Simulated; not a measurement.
# Ag2PdO2 (Immm): one cell, many starting occupations, part 2 of 4

DFT+U has many self-consistent solutions. How far apart do the states of Ag2PdO2 (Immm) lie when only the starting occupations change? Cell and atoms stay fixed.

DFT r²SCAN+U (U_eff = 3 eV on Pd d), plane waves, PAW.

### 3 Natural orbitals of the symmetric run, filled by rank

File input.yaml:

```yaml
crystal:
  lattice:
    - [-1.50401966, 2.27761949, 4.94884889]
    - [1.50401966, -2.27761949, 4.94884889]
    - [1.50401966, 2.27761949, -4.94884889]
  atoms:
    - { symbol: Ag, position: [0.35758, 0.35758, 0.0] }
    - { symbol: Ag, position: [0.64242, 0.64242, 0.0] }
    - { symbol: Pd, position: [0.0, 0.0, 0.0], spin: 2.0 }
    - { symbol: O, position: [0.8627, 0.3627, 0.5] }
    - { symbol: O, position: [0.1373, 0.6373, 0.5] }
basis:
  ecutwfc: 500
  ecutrho_ratio: 4
kpoints:
  mp_grid: { grid: [7, 7, 7] }
hamiltonian:
  xc: r2scan
  hubbard:
    sites:
      - { site: 2, l: d, u_eff: 3.0, starting_ns: [{ spin: up, occupation_matrix: s2up }, { spin: down, occupation_matrix: s2down }] }
    occupation_matrices:
      s2up:
        matrix:
          - [0.97, 0.0, 0.0, 0.0, 0.0]
          - [0.0, 0.97, 0.0, 0.0, 0.0]
          - [0.0, 0.0, 0.97, 0.0, 0.0]
          - [0.0, 0.0, 0.0, 0.97, 0.0]
          - [0.0, 0.0, 0.0, 0.0, 0.97]
      s2down:
        matrix:
          - [0.80804, 0.0, 0.0, -0.35726, 0.0]
          - [0.0, 0.02, 0.0, 0.0, 0.0]
          - [0.0, 0.0, 0.97, 0.0, 0.0]
          - [-0.35726, 0.0, 0.0, 0.18196, 0.0]
          - [0.0, 0.0, 0.0, 0.0, 0.97]
    ns_hold: { iters: 10 }
scf:
  occupations: { method: gaussian, width: 0.05 }
  lower_state_search: "off"
  max_iter: 150
output:
  forces: true
  stress: true
  eigenvalues: true
  populations: true
  hubbard: { sites: [{ site: 2, l: d }] }
  write_density: true
  write_potential: true
  elf: true
  volumetric_format: npy
magnetization:
  spin_polarized: true
```

The typed matrices put 0.97 on the chosen orbitals and 0.02 on the others, and are held for 10 cycles.

Launch:

```
dft run input.yaml --threads 4 --pin off --max-ram 6144MiB --backend cpu --events-out ev --progress --plain --runs-dir out
```

The program printed:

```text
Warning: RAYON_NUM_THREADS=4 ignored (pool sized by the plan → 4); use --threads N
Ag: projections on atomic orbitals take those of the free atom [Ar 3d10] 4s2 4p6 4d10 5s1, of charge +0.00 (hamiltonian.pseudopotentials.projection_atoms); the dataset's partial waves leave at most 1.2e-5 of an orbital's norm unspanned inside its sphere
Pd: projections on atomic orbitals take those of the free atom [Ar 3d10] 4s2 4p6 4d10, of charge +0.00 (hamiltonian.pseudopotentials.projection_atoms); the dataset's partial waves leave at most 1.0e-5 of an orbital's norm unspanned inside its sphere
O: projections on atomic orbitals take those of the free atom [He] 2s2 2p4, of charge +0.00 (hamiltonian.pseudopotentials.projection_atoms); the dataset's partial waves leave at most 1.9e-8 of an orbital's norm unspanned inside its sphere
Engine: dft, aarch64-unknown-linux-gnu
Pseudopotentials: kind: paw
Pseudopotential: Ag, paw, valence charge 19, recommended cutoff 500 eV (meta_gga), Ag.paw
Pseudopotential: Pd, paw, valence charge 18, recommended cutoff 500 eV (meta_gga), Pd.paw
Pseudopotential: O, paw, valence charge 6, recommended cutoff 500 eV (meta_gga), O.paw
Functional definition: r2SCAN
  parameter k0 = 0.174
  parameter k1 = 0.065
  parameter a1 = 4.9479
  exchange = r2scan_x(k0 = k0, k1 = k1, a1 = a1)
  correlation = r2scan_c
Crystal: 5 atoms, lattice volume = 67.811 Å³
Basis set: ecut = 500 eV, 1739 PW (Γ), exchange–correlation on 180×180×180 points (64 copies of the dense FFT grid, shifted against one another)
Bands: 42, of which v1, the nominal top of the filled ones, is band 34 counted from 1 (33 counted from 0)
Symmetry: 8 space group operations
Space group: Immm (ITA 71), of the structure as read, at distance tolerance 4.1e-5 Å
Magnetic group: BNS 71.533 (UNI 631), of the structure as read, at distance tolerance 4.1e-5 Å
k-points: 64 of 343
Non-local potential: Ag, projectors of the file, l = 0: 3, l = 1: 2, l = 2: 2, l = 3: 1
Non-local potential: Pd, projectors of the file, l = 0: 2, l = 1: 2, l = 2: 2, l = 3: 1
Non-local potential: O, projectors of the file, l = 0: 2, l = 1: 2, l = 2: 1
PAW form: soft (Blöchl's): semilocal exchange-correlation on the pseudo side does not see the compensation charge
PAW frozen core: Ag, regenerated for the run's functional (the file was generated under x = pbe(κ = 0.804, μ = 0.2195149727645171), c = pbe(β = 0.06672455060314922))
PAW frozen core: Pd, regenerated for the run's functional (the file was generated under x = pbe(κ = 0.804, μ = 0.2195149727645171), c = pbe(β = 0.06672455060314922))
PAW frozen core: O, regenerated for the run's functional (the file was generated under x = pbe(κ = 0.804, μ = 0.2195149727645171), c = pbe(β = 0.06672455060314922))
PAW one-centre angular grid: Ag, 590 points (default); XC on 160 Gauss nodes
PAW one-centre angular grid: Pd, 590 points (default); XC on 160 Gauss nodes
PAW one-centre angular grid: O, 302 points (default); XC on 160 Gauss nodes
Initial density: superposition of atomic densities (chi_scale 0.1, normalization cell, long waves kept (reshape's long-wave potential 0.06 eV rms))
Starting moments: Σ|m| = 2 μB on 1 of 5 sites
Initial wavefunctions: pseudopotential atomic-orbital guess
Functional: x = r2scan, c = r2scan; τ floored in thin density (d = 2e-4 eV/Å³)
SCF iter   1: F=—  HF=-23328.547505 eV  |F-HF|=—  |Δ(HF+E_count)|=         —  Δρ=1.06e-1 (↑1.06e-1 ↓6.44e-2)  dr2=2.68e1  dr2_τ=2.38e-1  dr2_m=8.54e-1  M=0.702 μB ∫|m|=1.499 μB  β_m=0.30  ethr=3.10e-3  ⟨swp⟩=5.9  Hψ=18420  notcnv=0  defer=6
preconditioner: auto → Kerker (q_TF=auto, 2.730 Å⁻¹)  [metal: Δε(μ)=0.004 eV  Ē_g=12.393 eV  σ=0.050 eV  W_gap=0.05  n_scr=20 (ndim 8)  ℏωp=29.9 eV  f_vac=0.000  D(μ)=2.79/eV (n_scr^D=20)]
spin=Collinear: Kerker preconditioning applied to the charge; magnetization (m = ρ↑ − ρ↓) channel mixes plain (no charge-response kernel on spin).
SCF iter   2: F=—  HF=-23325.536902 eV  |F-HF|=—  |Δ(HF+E_count)|=    3.01e0  Δρ=6.25e-2 (↑6.25e-2 ↓4.17e-2)  dr2=6.68e0  dr2_τ=7.25e-2  dr2_m=7.12e-1  M=0.393 μB ∫|m|=1.258 μB  β_m=0.30  ethr=3.10e-3  ⟨swp⟩=2.8  Hψ=10533  notcnv=0  defer=329  κ⁻¹=1.0e0(r=1)
preconditioner: auto → Resta (q_TF=auto, 2.730 Å⁻¹)  ε∞=7.0  [insulator: Δε(μ)=0.082 eV  Ē_g=12.215 eV  σ=0.050 eV  W_gap=0.75  n_scr=20 (ndim 8)  ℏωp=29.9 eV  f_vac=0.000  D(μ)=0.38/eV (n_scr^D=0)  ε∞_Penn≈7.0]
spin=Collinear: Resta preconditioning applied to the charge; magnetization (m = ρ↑ − ρ↓) channel mixes plain (no charge-response kernel on spin).
SCF iter   3: F=—  HF=-23324.525870 eV  |F-HF|=—  |Δ(HF+E_count)|=    1.01e0  Δρ=3.29e-2 (↑3.03e-2 ↓3.29e-2)  dr2=1.01e0  dr2_τ=3.42e-2  dr2_m=4.41e-1  M=0.266 μB ∫|m|=1.129 μB  β_m=0.30  ethr=3.10e-3  ⟨swp⟩=3.3  Hψ=9615  notcnv=0  defer=358  κ⁻¹=2.6e-2(r=2)
SCF iter   4: F=—  HF=-23324.479418 eV  |F-HF|=—  |Δ(HF+E_count)|=   4.65e-2  Δρ=2.72e-2 (↑1.82e-2 ↓2.72e-2)  dr2=2.47e-1  dr2_τ=1.07e-2  dr2_m=2.64e-1  M=0.215 μB ∫|m|=1.061 μB  β_m=0.30  ethr=1.48e-3  ⟨swp⟩=2.1  Hψ=7025  notcnv=0  defer=348  κ⁻¹=3.2e-3(r=3)
SCF iter   5: F=—  HF=-23324.514009 eV  |F-HF|=—  |Δ(HF+E_count)|=   3.46e-2  Δρ=1.65e-2 (↑1.65e-2 ↓1.44e-2)  dr2=3.96e-2  dr2_τ=3.20e-3  dr2_m=1.45e-1  M=0.201 μB ∫|m|=1.042 μB  β_m=0.30  ethr=3.63e-4  ⟨swp⟩=2.1  Hψ=9829  notcnv=0  defer=348  κ⁻¹=2.4e-4(r=4)
SCF iter   6: F=—  HF=-23324.539435 eV  |F-HF|=—  |Δ(HF+E_count)|=   2.54e-2  Δρ=1.22e-2 (↑1.22e-2 ↓1.21e-2)  dr2=8.32e-3  dr2_τ=1.67e-3  dr2_m=8.85e-2  M=0.157 μB ∫|m|=1.016 μB  β_m=0.30  ethr=5.82e-5  ⟨swp⟩=2.4  Hψ=7417  notcnv=0  defer=348  κ⁻¹=4.9e-5(r=5)
SCF iter   7: F=—  HF=-23324.557884 eV  |F-HF|=—  |Δ(HF+E_count)|=   1.84e-2  Δρ=9.75e-3 (↑9.75e-3 ↓8.00e-3)  dr2=5.23e-3  dr2_τ=7.43e-4  dr2_m=4.82e-2  M=0.150 μB ∫|m|=1.004 μB  β_m=0.45  ethr=1.22e-5  ⟨swp⟩=1.6  Hψ=7936  notcnv=0  defer=346
Mixer restart at iter 7: flushing history
spin-set hold released at iteration 7 (site moments contracting): the magnetisation degrees of freedom join the quasi-Newton model from the next iteration; the mixer history was flushed
SCF iter   8: F=—  HF=-23324.570380 eV  |F-HF|=—  |Δ(HF+E_count)|=   1.25e-2  Δρ=5.64e-3 (↑5.64e-3 ↓5.43e-3)  dr2=1.40e-3  dr2_τ=3.38e-4  dr2_m=1.87e-2  M=0.135 μB ∫|m|=0.988 μB  β_m=1.16  ethr=7.68e-6  ⟨swp⟩=1.6  Hψ=7366  notcnv=0  defer=345  κ⁻¹=1.0e0(r=1)
SCF iter   9: F=—  HF=-23324.575548 eV  |F-HF|=—  |Δ(HF+E_count)|=   5.17e-3  Δρ=7.62e-4 (↑7.62e-4 ↓4.57e-4)  dr2=9.08e-4  dr2_τ=1.52e-5  dr2_m=5.70e-5  M=0.133 μB ∫|m|=0.959 μB  β_m=1.20  ethr=2.07e-6  ⟨swp⟩=2.2  Hψ=9419  notcnv=0  defer=345  κ⁻¹=5.1e-2(r=2)
[... 13 lines left out ...]
SCF iter  22: F=-23326.091995 eV  HF=-23326.091995 eV  |F-HF|=3.28e-7  |Δ(HF+E_count)|=   1.13e-5  Δρ=2.53e-5 (↑1.75e-5 ↓2.53e-5)  dr2=2.41e-7  dr2_τ=1.18e-8  dr2_m=1.70e-7  M=-0.000 μB ∫|m|=0.001 μB  β_m=0.30  ethr=7.65e-9  ⟨swp⟩=2.0  Hψ=9119  notcnv=0  defer=353  κ⁻¹=2.5e-6(r=8)
iter 23 did not close the SCF: its close was put off for a magnetic moment that had not settled (scf_convergence_deferred on its scf_iter line)
SCF iter  23: F=-23326.091995 eV  HF=-23326.091995 eV  |F-HF|=1.05e-7  |Δ(HF+E_count)|=   3.65e-7  Δρ=1.21e-5 (↑7.95e-6 ↓1.21e-5)  dr2=5.66e-8  dr2_τ=2.71e-9  dr2_m=3.10e-8  M=-0.000 μB ∫|m|=0.000 μB  β_m=0.30  ethr=1.47e-10  ⟨swp⟩=13.6  Hψ=35106  notcnv=0  κ⁻¹=1.8e-6(r=8)
iter 24 did not close the SCF: its close was put off for a magnetic moment that had not settled (scf_convergence_deferred on its scf_iter line)
SCF iter  24: F=-23326.091996 eV  HF=-23326.091995 eV  |F-HF|=1.64e-8  |Δ(HF+E_count)|=   1.15e-7  Δρ=4.24e-6 (↑4.20e-6 ↓4.24e-6)  dr2=1.19e-8  dr2_τ=4.85e-10  dr2_m=4.38e-9  M=-0.000 μB ∫|m|=0.000 μB  β_m=0.30  ethr=8.33e-11  ⟨swp⟩=5.0  Hψ=29510  notcnv=0  κ⁻¹=1.6e-7(r=8)
iter 25 did not close the SCF: its close was put off for a magnetic moment that had not settled (scf_convergence_deferred on its scf_iter line)
SCF iter  25: F=-23326.091996 eV  HF=-23326.091996 eV  |F-HF|=1.63e-9  |Δ(HF+E_count)|=   2.06e-8  Δρ=1.17e-6 (↑1.09e-6 ↓1.17e-6)  dr2=9.98e-10  dr2_τ=3.29e-11  dr2_m=4.46e-10  M=0.000 μB ∫|m|=0.000 μB  β_m=0.30  ethr=1.75e-11  ⟨swp⟩=4.4  Hψ=27313  notcnv=0  κ⁻¹=1.7e-7(r=8)
iter 26 did not close the SCF: its close was put off for a magnetic moment that had not settled (scf_convergence_deferred on its scf_iter line)
SCF iter  26: F=-23326.091996 eV  HF=-23326.091996 eV  |F-HF|=7.06e-10  |Δ(HF+E_count)|=   1.30e-9  Δρ=6.93e-7 (↑6.79e-7 ↓6.93e-7)  dr2=4.24e-10  dr2_τ=1.09e-11  dr2_m=1.09e-10  M=0.000 μB ∫|m|=0.000 μB  β_m=0.30  ethr=1.47e-12  ⟨swp⟩=4.1  Hψ=23897  notcnv=0  κ⁻¹=6.8e-8(r=8)
SCF iter  27: F=-23326.091996 eV  HF=-23326.091996 eV  |F-HF|=3.64e-11  |Δ(HF+E_count)|=  8.08e-10  Δρ=1.67e-7 (↑1.63e-7 ↓1.67e-7)  dr2=2.66e-11  dr2_τ=6.98e-13  dr2_m=7.07e-12  M=0.000 μB ∫|m|=0.000 μB  ethr=1.00e-12  ⟨swp⟩=4.0  Hψ=24794  notcnv=0
WARN: the starting moments were not kept: the SCF closed with an absolute magnetisation of 5.0e-6 μB, where they sum to 2 μB in size (1 site). That is at most 0.1 of that sum. Measured as dr2_m measures the in/out step, that magnetisation stands 4.8e-12 eV from none, at or under the dr2_threshold of 1.0e-7 eV: it is no larger than a step whose dr2_m would equal this threshold. The system may hold no moment; this SCF shows only that its start led to no more than that. To try another start: raise the starting moments (crystal.atoms[].spin, magnetization.per_species, magnetization.initial_magnetization, or on a non-collinear deck that types none of these the spinor_matrix: blocks that start its atoms; where the total moment is fixed, keep their sum and leave initial_magnetization as it is; typed ones take the place of any that the run laid by itself, positive ones on a crystal's lanthanoids without a Hubbard term where scf.initial_density.shell_occupations: [] is typed) or, if the notice of its spin-set hold's release reads "site moments contracting" or "site moments show no strong build", lengthen the hold (scf.mixing.spin_hold: { on: { confirm: 4 } }). Each may lead to a state that holds a moment. A second SCF, from the converged charge density, with the starting moments and any scf.initial_density.shell_occupations laid on it anew, would have followed, and was not run: the deck does not ask for one (magnetization.retry_lost_moments is false, the default). To let it run, set magnetization.retry_lost_moments: true and run the deck again, where that key's refused combinations let it; where memory then withholds it, that run's warning says so.
SCF 1 converged in 27 iterations: F = -23326.091996 eV  dr2 = 2.66e-11
this state was not tested for a lower state beside it, because the mixer in use, unlike msr1, does not test its closes by its own steps (another_mixer; see scf.mixing.algorithm and scf.lower_state_search)
SCF converged after 27 iterations
Magnetization: 0.0000 μB (34.0000 up, 34.0000 down)
Absolute magnetization: 0.0000 μB (∫|ρ↑−ρ↓|, with the PAW one-centre terms)
Spin contamination: 0.0000 ħ² per cell (⟨S²⟩ above its minimum at these occupations)
Per-site moments (μB) at R_I (Å): [(1.4395440622287886e-7, 0.9397505633904368), (1.4395440602130768e-7, 0.9397505633904368), (-2.7630651270167835e-7, 0.8361478637294997), (8.89287964271634e-7, 0.8361478637294997), (8.892879643032572e-7, 0.8361478637294997)]
Free energy (F): -23326.091996 eV
Harris-Foulkes:  -23326.091996 eV  (|F-HF|=3.64e-11)
Internal energy: -23326.091995 eV  (E = F + TS)
E sigma→0 (E₀):  -23326.091995 eV
Entropy (-TS):   -0.000000 eV (-0.000 meV/atom)
Fermi energy:    13.784298 eV
--- Per-component energies (eV) ---
  E_band       = -816.883770
  E_kinetic    = 1919.839036
  E_local      = -7457.127793  (includes V_loc(G=0)·N_el)
  E_nonlocal   = 482.041234
  E_hartree    = 3212.482833
  E_xc         = -660.037734
  E_vxc        = -962.812350  (∫ρ·V_xc dr)
  E_hubbard    = 1.050501  (on-site DFT+U / exact-exchange correction)
  E_vhub       = -11.037570  (the Hubbard potential's part of the band-sum identity)
  E_paw        = -11939.732566  (= ΣΔE_a)
  E_vpaw       = -1280.200719  (= ΣTr[D̂ρ^β])
  E_aug_tail   = 0.002235  (compensation charges beyond the density's cutoff)
  E_vtau       = 67.446393  (kinetic-family band-sum trace: ∫τ·v_τ [+ j·A + Jᵃ·Aᵃ] dr)
  E_ewald      = -8883.075152
  E_core_change = -1.534590  (= ΣΔE_core)
  E_smearing   = -0.000000  (= −TS)
  E_closure    = 0.000000  (closes the sum)
  Σ components = -23326.091996   (vs F -23326.091996, Δ=0.00e0)
--- Specified on-site occupations, and those of the state reported ---
  electrons in the specified blocks: 7.8000 specified, 8.7590 found
  site 2 (l=d) ↓: largest change of an orbital's occupation 0.8866; electrons 2.9500 specified, 4.3795 found; spectral distance 1.0037
  site 2 (l=d) ↑: largest change of an orbital's occupation 0.4814; electrons 4.8500 specified, 4.3795 found; spectral distance 0.4874
--- Forces (eV/Å), atoms counted from 1 ---
  atom   1  Ag     0.00000000     0.00000000    -0.08008250
  atom   2  Ag     0.00000000     0.00000000     0.08008250
  atom   3  Pd     0.00000000     0.00000000     0.00000000
  atom   4  O      0.00000000     0.00000000    -0.50307045
  atom   5  O      0.00000000     0.00000000     0.50307045
  max |Σ_I F_I| component: 1.11e-16 eV/Å
--- Stress (GPa, compression-positive) ---
        3.107833       0.000000       0.000000
        0.000000      -0.998175       0.000000
        0.000000       0.000000       3.373329
  P = ⅓ Tr σ = 1.8277 GPa (18.277 kbar)
--- Band table (eV; the first three rows and the last of 128) ---
  k-point 0 ↑: bands = ["-79.4989", "-79.4936", "-73.0788", "-42.1852", "-42.1612", "-42.1585", "-42.1327", "-42.1305", "-42.1187", "-38.1782", "-38.1454", "-37.5426", "-6.2053", "-5.3163", "6.2600", "7.7414", "7.8428", "8.7683", "9.0420", "9.3475", "9.5478", "9.8310", "10.1677", "10.2693", "10.4431", "10.4910", "10.9409", "10.9461", "11.0263", "11.1868", "11.4125", "11.4327", "11.8472", "12.4589", "13.9067", "16.2794", "18.2146", "20.5290", "21.3271", "23.4470", "24.6175", "24.8768"]
  k-point 1 ↑: bands = ["-79.4982", "-79.4935", "-73.0771", "-42.1836", "-42.1717", "-42.1685", "-42.1312", "-42.1304", "-42.1182", "-38.1979", "-38.1423", "-37.5413", "-6.0467", "-5.3530", "6.5779", "7.6983", "7.7981", "8.2844", "9.0000", "9.2941", "9.5018", "9.6986", "10.0858", "10.1016", "10.1346", "10.5950", "10.8075", "10.9045", "11.0584", "11.1236", "11.8813", "11.9548", "11.9866", "12.6289", "14.7225", "15.9212", "18.6418", "19.7741", "22.1961", "23.0064", "24.9765", "25.5971"]
  k-point 2 ↑: bands = ["-79.4976", "-79.4925", "-73.0741", "-42.1955", "-42.1911", "-42.1801", "-42.1300", "-42.1277", "-42.1174", "-38.2413", "-38.1354", "-37.5382", "-5.6750", "-5.4365", "7.0645", "7.5438", "7.6629", "7.9249", "8.0138", "9.2947", "9.3349", "9.7113", "9.9966", "10.0234", "10.4075", "10.6780", "10.7986", "10.8500", "11.1288", "11.3877", "11.9468", "12.3252", "12.8004", "12.8847", "15.6981", "15.8968", "19.5919", "20.2830", "22.1925", "22.7051", "23.3838", "24.3802"]
  k-point 63 ↓: bands = ["-79.4984", "-79.4936", "-73.0771", "-42.1784", "-42.1733", "-42.1666", "-42.1361", "-42.1252", "-42.1231", "-38.1979", "-38.1424", "-37.5412", "-5.9490", "-5.4978", "6.9012", "7.5923", "8.2234", "8.5166", "8.8503", "9.0482", "9.6006", "9.6862", "10.0206", "10.2434", "10.2575", "10.5923", "10.6241", "10.8507", "11.1653", "11.1766", "11.5124", "11.5511", "12.1091", "12.3140", "14.8623", "15.9695", "17.1913", "21.1387", "22.1682", "25.3413", "25.6632", "26.2084"]
Occupation matrices written to <dir>
--- Löwdin populations: 5 sites ---
  site symbol       q [e]    m [muB]
     0     Ag     18.4501    -0.0000
     1     Ag     18.4501    -0.0000
     2     Pd     16.7572    -0.0000
     3      O      6.9689     0.0000
     4      O      6.9689     0.0000
  spilling = 0.005951 (of n_electrons = 68.000000)
--- Occupation matrices: 1 shell (run DFT+U table (all-electron-ortho-atomic); ε = 3.63e-4) ---
  Pd2 d_4D: site group D2h (mmm)
  Pd2 d_4D up     Tr n = 4.3795  λ = 0.489 0.907 0.991 0.996 0.997  [xz 1.00 B2g(1.00) | x2-y2 0.83 Ag(1.00) | z2 0.83 Ag(1.00) | xy 1.00 B1g(1.00) | yz 1.00 B3g(1.00)]
  Pd2 d_4D dn     Tr n = 4.3795  λ = 0.489 0.907 0.991 0.996 0.997  [xz 1.00 B2g(1.00) | x2-y2 0.83 Ag(1.00) | z2 0.83 Ag(1.00) | xy 1.00 B1g(1.00) | yz 1.00 B3g(1.00)]
  specified occupation → Pd2 d_4D up: matrix, ‖Δ‖_F = 0.4874, Tr Δ = +0.4705, displaced = 0.3095, d_λ = 0.4874; orbital distance = 0.0000
  specified occupation → Pd2 d_4D dn: matrix, ‖Δ‖_F = 1.0038, Tr Δ = -1.4295, displaced = 0.7148, d_λ = 1.0037; orbital distance = 0.0024
  Tr n, λ and their labels are of the run-group-symmetrised matrices; stabiliser: 16 of 16 elements of G0×{1,Θ} (closed), max defect 1.3e-6 at τ = 7.7e-5
```

It took 44 s on 4 threads of Arm Neoverse V1, shared host; peak memory 1.2 GiB.

It ends with a gap on the mesh of 0.25 eV, pressure 1.8 GPa, no moment over 0.05 μB in any sphere, largest force component 0.50 eV/Å, 8 symmetry operations imposed. The program reports that the typed filling wasn't kept.

The shells' filling, with natural orbitals sorted by occupation:

```tsv
shell	channel	electrons	over 0.8	0.2 to 0.8	under 0.2
Pd 4d (atom 3)	up	4.38	4	1	0
Pd 4d (atom 3)	down	4.38	4	1	0
```

Axes a, b and c in the maps are those of this run's conventional cell (a, b, c = 3.008, 4.555, 9.898 Å).

Density in a lattice plane of the grid's cell (edges 3.01 and 9.90 Å, at 0.000 of the third edge), which holds Ag and Pd and O.

Ten even steps from '0' (0.06 e/Å³) to '9' (19.56 e/Å³):
```
42000002
00012100
00023200
00000000
00000000
31000001
96100016
53000003
00000000
00000000
00000000
53000003
96100016
31000001
00000000
00000000
00023200
00012100
42000002
75100015
```
Columns run along the first of these edges and rows up along the second, over one cell in 8 and 20 even steps from the bottom left corner. Atoms in the plane (fractional): Ag at (0.00, 0.36), Ag at (0.00, 0.64), Pd at (0.00, 0.00), O at (0.50, 0.86), O at (0.50, 0.14).

ELF in the same plane.

Values, 12 rows by 6 columns:
```
0.52 0.18 0.70 0.75 0.70 0.18
0.04 0.34 0.80 0.63 0.80 0.34
0.23 0.13 0.11 0.31 0.11 0.13
0.77 0.58 0.27 0.08 0.27 0.58
0.56 0.46 0.21 0.10 0.21 0.46
0.13 0.12 0.10 0.09 0.10 0.12
0.56 0.46 0.21 0.10 0.21 0.46
0.77 0.58 0.27 0.08 0.27 0.58
0.23 0.13 0.11 0.31 0.11 0.13
0.04 0.34 0.80 0.63 0.80 0.34
0.52 0.18 0.70 0.75 0.70 0.18
0.20 0.60 0.26 0.07 0.26 0.60
```
Columns run along the first of these edges and rows up along the second, over one cell in 6 and 12 even steps from the bottom left corner. Atoms in the plane (fractional): Ag at (0.00, 0.36), Ag at (0.00, 0.64), Pd at (0.00, 0.00), O at (0.50, 0.86), O at (0.50, 0.14).

Both are smooth fields of the valence electrons: close to the nuclei they are not physical.

Maxima of ELF outside the ion cores: 0.85 in the shell around O, 0.6 Å from O; 0.82 on the O–Pd line, 0.7 Å from O.

(Part 2 of 4 ends here.)
